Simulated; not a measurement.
# TiS: the cost of one run

Program: an electronic-structure code. Level of theory: DFT PBE, scalar-relativistic, plane waves, PAW. These are calculated values, not measurements.

## (1) The starting structure

The structure is hexagonal, space group P-6m2 (No. 187). Conventional cell: a = 3.267 Å, b = 3.267 Å, c = 3.220 Å, α = 90.00°, β = 90.00°, γ = 120.00°. Ti (site symmetry -6m2) has 6 S at 2.48 Å as nearest neighbours. S (site symmetry -6m2) has 6 Ti at 2.48 Å as nearest neighbours.

Structure file:

```
Ti S
1.0
     3.26720    0.00000    0.00000
    -1.63360    2.82948    0.00000
     0.00000    0.00000    3.21977
Ti S
1 1
Cartesian
  1.6336 0.9432 0.0000
  0.0000 0.0000 1.6099
```

At a tolerance of 0.05 Å it has space group P-6m2 (No. 187); it has 14.88 Å³/atom, an uncorrected energy of -1.49 eV/atom over the elements.

## (2) Electronic structure at the relaxed geometry

Contents of input.yaml:

```yaml
crystal:
  lattice:
    - [3.2672042295, 2.9e-09, 0.0]
    - [-1.6336021172, 2.8294818606, 0.0]
    - [0.0, 0.0, 3.2197737839]
  atoms:
    - { symbol: Ti, position: [0.6666666667, 0.3333333333, 0.0] }
    - { symbol: S, position: [0.0, 0.0, 0.5] }
basis:
  ecutwfc: 420
kpoints:
  mp_grid: { grid: [18, 18, 18] }
  band_path:
    path:
      - [[0.0, 0.0, 0.0], [0.5, 0.0, 0.0], [0.33333333, 0.33333333, 0.0], [0.0, 0.0, 0.0], [0.0, 0.0, 0.5], [0.5, 0.0, 0.5], [0.33333333, 0.33333333, 0.5], [0.0, 0.0, 0.5]]
      - [[0.5, 0.0, 0.5], [0.5, 0.0, 0.0]]
      - [[0.33333333, 0.33333333, 0.5], [0.33333333, 0.33333333, 0.0]]
    npoints: 14
hamiltonian:
  xc: pbe
scf:
  occupations: { method: gaussian, width: 0.1 }
  n_extra_bands: 6
output:
  forces: true
  stress: true
  eigenvalues: true
  populations: true
  dos: { projected: true, de: 0.02, nscf_kmesh: { grid: [22, 22, 22] } }
  bader: true
  write_density: true
  write_potential: true
  elf: true
  volumetric_format: npy
```

Command:

```bash
$ dft run input.yaml --threads 1 --pin off --max-ram 2560MiB --backend cpu --events-out ev --progress --plain --runs-dir out
```

Q: Estimate wall time and peak memory on 1 thread of Intel Xeon at 2.70GHz, shared host.

About 52 s, with a peak of 0.49 GiB.
